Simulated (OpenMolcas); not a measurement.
# Re⁵⁺: CASSCF and CASPT2 terms and fine-structure levels, part 3 of 4

Aim: the low terms and levels of Re⁵⁺, with their order and spacing, then second-order correlation under several settings.

OpenMolcas 26.06; ANO-RCC-VTZP, DKH2, active space 2 electrons in 5 orbitals (5d), orbitals: per spin and parity.

### Step 10. CASPT2: IPEA 0.25, imaginary shift 0.1 (closed shells correlated: 4f 5s 5p)

a.inp reads:

```
>>> COPY JOB001 $Project.JobIph
&CASPT2
Multistate=10 1 2 3 4 5 6 7 8 9 10
Frozen=14 9
IPEA=0.25
Imaginary=0.1
MaxIter=60
WThr=0.0 0.3 0.05
PrWF=0.5
NoMix
>>> COPY JOB002 $Project.JobIph
&CASPT2
Multistate=15 1 2 3 4 5 6 7 8 9 10 11 12 13 14 15
Frozen=14 9
IPEA=0.25
Imaginary=0.1
MaxIter=60
WThr=0.0 0.3 0.05
PrWF=0.5
NoMix
```

Standard output:

```text
Orbital specifications:
      -----------------------

      Symmetry species                           1   2
                                                ag  au
      Frozen orbitals                           14   9
      Inactive orbitals                          1  10
      Active orbitals                            5   0
      Secondary orbitals                        31  34
      Deleted orbitals                           0   0
      Number of basis functions                 51  53
Type of calculation                        MS-CASPT2
      Fock operator                              state-specific
      IPEA shift                                 0.25
      Real shift                                 0.00
      Imaginary shift                            0.10
      The input orbitals will be transformed to quasi-canonical
Reference energy:      -16671.4318011177
      E2 (Non-variational):      -1.0587953314
      Shift correction:          -0.0001008044
      E2 (Variational):          -1.0588961358
      Total energy:          -16672.4906972535
      Residual norm:              0.0000001942
      Reference weight:           0.92268
      Contributions to the CASPT2 correlation energy
      Active & Virtual Only:         -0.0040801683
      One Inactive Excited:          -0.1248558180
      Two Inactive Excited:          -0.9298593451
Reference energy:      -16671.4318011177
      E2 (Non-variational):      -1.0587039958
      Shift correction:          -0.0001006627
      E2 (Variational):          -1.0588046585
      Total energy:          -16672.4906057763
      Residual norm:              0.0000001959
      Reference weight:           0.92271
      Contributions to the CASPT2 correlation energy
      Active & Virtual Only:         -0.0040828391
      One Inactive Excited:          -0.1247524372
      Two Inactive Excited:          -0.9298687196
::    CASPT2 Root  1     Total energy: -16672.49069725
::    CASPT2 Root  2     Total energy: -16672.49060578
::    CASPT2 Root  3     Total energy: -16672.48998634
::    CASPT2 Root  4     Total energy: -16672.48979290
::    CASPT2 Root  5     Total energy: -16672.49024376
::    CASPT2 Root  6     Total energy: -16672.49077074
::    CASPT2 Root  7     Total energy: -16672.48981911
::    CASPT2 Root  8     Total energy: -16672.43915149
::    CASPT2 Root  9     Total energy: -16672.43915148
::    CASPT2 Root 10     Total energy: -16672.43915150
::    MS-CASPT2 Root  1     Total energy: -16672.49136685
::    MS-CASPT2 Root  2     Total energy: -16672.49126038
::    MS-CASPT2 Root  3     Total energy: -16672.49098131
::    MS-CASPT2 Root  4     Total energy: -16672.49030935
::    MS-CASPT2 Root  5     Total energy: -16672.48994802
::    MS-CASPT2 Root  6     Total energy: -16672.48942345
::    MS-CASPT2 Root  7     Total energy: -16672.48865550
::    MS-CASPT2 Root  8     Total energy: -16672.43914649
::    MS-CASPT2 Root  9     Total energy: -16672.43914445
::    MS-CASPT2 Root 10     Total energy: -16672.43913456
Orbital specifications:
      -----------------------

      Symmetry species                           1   2
                                                ag  au
      Frozen orbitals                           14   9
      Inactive orbitals                          1  10
      Active orbitals                            5   0
      Secondary orbitals                        31  34
      Deleted orbitals                           0   0
      Number of basis functions                 51  53
Type of calculation                        MS-CASPT2
      Fock operator                              state-specific
      IPEA shift                                 0.25
      Real shift                                 0.00
      Imaginary shift                            0.10
      The input orbitals will be transformed to quasi-canonical
Reference energy:      -16671.3789515320
      E2 (Non-variational):      -1.0724661515
      Shift correction:          -0.0002941262
      E2 (Variational):          -1.0727602777
      Total energy:          -16672.4517118097
      Residual norm:              0.0000000247
      Reference weight:           0.91344
      Contributions to the CASPT2 correlation energy
      Active & Virtual Only:         -0.0156984770
      One Inactive Excited:          -0.1220891111
      Two Inactive Excited:          -0.9346785633
Reference energy:      -16671.3789515320
      E2 (Non-variational):      -1.0724757214
      Shift correction:          -0.0002941329
      E2 (Variational):          -1.0727698543
      Total energy:          -16672.4517213863
      Residual norm:              0.0000000247
      Reference weight:           0.91344
      Contributions to the CASPT2 correlation energy
      Active & Virtual Only:         -0.0156984170
      One Inactive Excited:          -0.1220910590
      Two Inactive Excited:          -0.9346862454
::    CASPT2 Root  1     Total energy: -16672.45171181
::    CASPT2 Root  2     Total energy: -16672.45172139
::    CASPT2 Root  3     Total energy: -16672.45168315
::    CASPT2 Root  4     Total energy: -16672.45169267
::    CASPT2 Root  5     Total energy: -16672.45168301
::    CASPT2 Root  6     Total energy: -16672.41913124
::    CASPT2 Root  7     Total energy: -16672.42022547
::    CASPT2 Root  8     Total energy: -16672.42112960
::    CASPT2 Root  9     Total energy: -16672.41903928
::    CASPT2 Root 10     Total energy: -16672.42114018
::    CASPT2 Root 11     Total energy: -16672.42104303
::    CASPT2 Root 12     Total energy: -16672.41919518
::    CASPT2 Root 13     Total energy: -16672.42044140
::    CASPT2 Root 14     Total energy: -16672.41914071
::    CASPT2 Root 15     Total energy: -16672.31762887
::    MS-CASPT2 Root  1     Total energy: -16672.45177482
::    MS-CASPT2 Root  2     Total energy: -16672.45172391
::    MS-CASPT2 Root  3     Total energy: -16672.45169935
::    MS-CASPT2 Root  4     Total energy: -16672.45169199
::    MS-CASPT2 Root  5     Total energy: -16672.45167798
::    MS-CASPT2 Root  6     Total energy: -16672.42188087
::    MS-CASPT2 Root  7     Total energy: -16672.42130539
::    MS-CASPT2 Root  8     Total energy: -16672.42106527
::    MS-CASPT2 Root  9     Total energy: -16672.42058800
::    MS-CASPT2 Root 10     Total energy: -16672.42020743
::    MS-CASPT2 Root 11     Total energy: -16672.41952342
::    MS-CASPT2 Root 12     Total energy: -16672.41918376
::    MS-CASPT2 Root 13     Total energy: -16672.41856433
::    MS-CASPT2 Root 14     Total energy: -16672.41809806
::    MS-CASPT2 Root 15     Total energy: -16672.31762244
```

This run: 9.1 s of run time, 1 thread, shared host.

These are the single-state energies of the run (the lines without MS-).

Spin-free terms, from the roots grouped by L:

| configuration | term | E (cm⁻¹) | spread (cm-1) |
| --- | --- | --- | --- |
| 5d² | ³F | 0.0 | 215 |
| 5d² | ¹D | 8470 | 8 |
| 5d² | ³P | 11220 | 0 |
| 5d² | ¹G | 15410 | 461 |
| 5d² | ¹S | 37890 | 0 |

Levels with spin-orbit coupling, from the RASSI matrix with the averaged CASPT2 term energies on its diagonal:

```tsv
Configuration	Term	J	E (cm⁻¹)	Leading %	Second
5d²	³F	2	0.0	88	11 ¹D
5d²	³F	3	8320	100	
5d²	³P	0	14610	92	8 ¹S
5d²	³F	4	14920	88	12 ¹G
5d²	¹D	2	16620	53	37 ³P
5d²	³P	1	19540	100	
5d²	¹G	4	27260	88	12 ³F
5d²	³P	2	28020	62	36 ¹D
5d²	¹S	0	51140	92	8 ³P
```

### Step 11. CASPT2: IPEA 0.25, real shift 0.2 (closed shells correlated: 5s 5p)

a.inp reads:

```
>>> COPY JOB001 $Project.JobIph
&CASPT2
Multistate=10 1 2 3 4 5 6 7 8 9 10
Frozen=14 16
IPEA=0.25
Shift=0.2
MaxIter=60
WThr=0.0 0.3 0.05
PrWF=0.5
NoMix
>>> COPY JOB002 $Project.JobIph
&CASPT2
Multistate=15 1 2 3 4 5 6 7 8 9 10 11 12 13 14 15
Frozen=14 16
IPEA=0.25
Shift=0.2
MaxIter=60
WThr=0.0 0.3 0.05
PrWF=0.5
NoMix
```

Standard output:

```text
Orbital specifications:
      -----------------------

      Symmetry species                           1   2
                                                ag  au
      Frozen orbitals                           14  16
      Inactive orbitals                          1   3
      Active orbitals                            5   0
      Secondary orbitals                        31  34
      Deleted orbitals                           0   0
      Number of basis functions                 51  53
Type of calculation                        MS-CASPT2
      Fock operator                              state-specific
      IPEA shift                                 0.25
      Real shift                                 0.20
      Imaginary shift                            0.00
      The input orbitals will be transformed to quasi-canonical
Reference energy:      -16671.4318011177
      E2 (Non-variational):      -0.2149450789
      Shift correction:          -0.0061672728
      E2 (Variational):          -0.2211123517
      Total energy:          -16671.6529134694
      Residual norm:              0.0000001285
      Reference weight:           0.97009
      Contributions to the CASPT2 correlation energy
      Active & Virtual Only:         -0.0038904441
      One Inactive Excited:          -0.0755463301
      Two Inactive Excited:          -0.1355083047
Reference energy:      -16671.4318011177
      E2 (Non-variational):      -0.2148748560
      Shift correction:          -0.0061612511
      E2 (Variational):          -0.2210361071
      Total energy:          -16671.6528372248
      Residual norm:              0.0000001295
      Reference weight:           0.97011
      Contributions to the CASPT2 correlation energy
      Active & Virtual Only:         -0.0038928489
      One Inactive Excited:          -0.0754677597
      Two Inactive Excited:          -0.1355142475
::    CASPT2 Root  1     Total energy: -16671.65291347
::    CASPT2 Root  2     Total energy: -16671.65283722
::    CASPT2 Root  3     Total energy: -16671.65236892
::    CASPT2 Root  4     Total energy: -16671.65222173
::    CASPT2 Root  5     Total energy: -16671.65256329
::    CASPT2 Root  6     Total energy: -16671.65296233
::    CASPT2 Root  7     Total energy: -16671.65224621
::    CASPT2 Root  8     Total energy: -16671.59993285
::    CASPT2 Root  9     Total energy: -16671.59993285
::    CASPT2 Root 10     Total energy: -16671.59993287
::    MS-CASPT2 Root  1     Total energy: -16671.65338061
::    MS-CASPT2 Root  2     Total energy: -16671.65329526
::    MS-CASPT2 Root  3     Total energy: -16671.65309878
::    MS-CASPT2 Root  4     Total energy: -16671.65261127
::    MS-CASPT2 Root  5     Total energy: -16671.65234542
::    MS-CASPT2 Root  6     Total energy: -16671.65197867
::    MS-CASPT2 Root  7     Total energy: -16671.65141711
::    MS-CASPT2 Root  8     Total energy: -16671.59993047
::    MS-CASPT2 Root  9     Total energy: -16671.59992949
::    MS-CASPT2 Root 10     Total energy: -16671.59992468
Orbital specifications:
      -----------------------

      Symmetry species                           1   2
                                                ag  au
      Frozen orbitals                           14  16
      Inactive orbitals                          1   3
      Active orbitals                            5   0
      Secondary orbitals                        31  34
      Deleted orbitals                           0   0
      Number of basis functions                 51  53
Type of calculation                        MS-CASPT2
      Fock operator                              state-specific
      IPEA shift                                 0.25
      Real shift                                 0.20
      Imaginary shift                            0.00
      The input orbitals will be transformed to quasi-canonical
Reference energy:      -16671.3789515320
      E2 (Non-variational):      -0.2266525502
      Shift correction:          -0.0075143893
      E2 (Variational):          -0.2341669395
      Total energy:          -16671.6131184715
      Residual norm:              0.0000004014
      Reference weight:           0.96379
      Contributions to the CASPT2 correlation energy
      Active & Virtual Only:         -0.0141047433
      One Inactive Excited:          -0.0728359399
      Two Inactive Excited:          -0.1397118670
Reference energy:      -16671.3789515320
      E2 (Non-variational):      -0.2266610807
      Shift correction:          -0.0075150443
      E2 (Variational):          -0.2341761251
      Total energy:          -16671.6131276571
      Residual norm:              0.0000003995
      Reference weight:           0.96379
      Contributions to the CASPT2 correlation energy
      Active & Virtual Only:         -0.0141047125
      One Inactive Excited:          -0.0728377421
      Two Inactive Excited:          -0.1397186262
::    CASPT2 Root  1     Total energy: -16671.61311847
::    CASPT2 Root  2     Total energy: -16671.61312766
::    CASPT2 Root  3     Total energy: -16671.61309343
::    CASPT2 Root  4     Total energy: -16671.61310051
::    CASPT2 Root  5     Total energy: -16671.61309331
::    CASPT2 Root  6     Total energy: -16671.58064911
::    CASPT2 Root  7     Total energy: -16671.58153532
::    CASPT2 Root  8     Total energy: -16671.58225013
::    CASPT2 Root  9     Total energy: -16671.58057621
::    CASPT2 Root 10     Total energy: -16671.58228274
::    CASPT2 Root 11     Total energy: -16671.58220305
::    CASPT2 Root 12     Total energy: -16671.58070258
::    CASPT2 Root 13     Total energy: -16671.58171476
::    CASPT2 Root 14     Total energy: -16671.58065695
::    CASPT2 Root 15     Total energy: -16671.47813178
::    MS-CASPT2 Root  1     Total energy: -16671.61315730
::    MS-CASPT2 Root  2     Total energy: -16671.61312410
::    MS-CASPT2 Root  3     Total energy: -16671.61310221
::    MS-CASPT2 Root  4     Total energy: -16671.61309778
::    MS-CASPT2 Root  5     Total energy: -16671.61309110
::    MS-CASPT2 Root  6     Total energy: -16671.58278037
::    MS-CASPT2 Root  7     Total energy: -16671.58239163
::    MS-CASPT2 Root  8     Total energy: -16671.58218723
::    MS-CASPT2 Root  9     Total energy: -16671.58180423
::    MS-CASPT2 Root 10     Total energy: -16671.58152606
::    MS-CASPT2 Root 11     Total energy: -16671.58097247
::    MS-CASPT2 Root 12     Total energy: -16671.58073653
::    MS-CASPT2 Root 13     Total energy: -16671.58027730
::    MS-CASPT2 Root 14     Total energy: -16671.57985846
::    MS-CASPT2 Root 15     Total energy: -16671.47812924
```

This run: 6.3 s of run time, 1 thread, shared host.

These are the single-state energies of the run (the lines without MS-).

The roots that group into whole terms:

| configuration | term | E (cm⁻¹) | spread (cm-1) |
| --- | --- | --- | --- |
| 5d² | ³F | 0.0 | 163 |
| 5d² | ¹D | 8670 | 8 |
| 5d² | ³P | 11560 | 0 |
| 5d² | ¹G | 15620 | 375 |
| 5d² | ¹S | 38290 | 0 |

Fine-structure levels, from the RASSI matrix with the averaged CASPT2 term energies on its diagonal:

```
Configuration  Term  J  E (cm⁻¹)      g  Leading %
          5d²    ³F  2       0.0  0.709         88
          5d²    ³F  3      8300  1.084        100
          5d²    ³F  4     14920  1.221         88
          5d²    ³P  0     14930                92
          5d²    ¹D  2     16830  1.151         54
          5d²    ³P  1     19850  1.501        100
          5d²    ¹G  4     27420  1.030         88
          5d²    ³P  2     28280  1.308         63
          5d²    ¹S  0     51500                92
```

(Part 3 of 4 ends here.)

Time and hardware: 8 timed runs behind this took 2.6 to 9.1 s of wall time each (median 6.4 s), on one thread (processor not recorded).
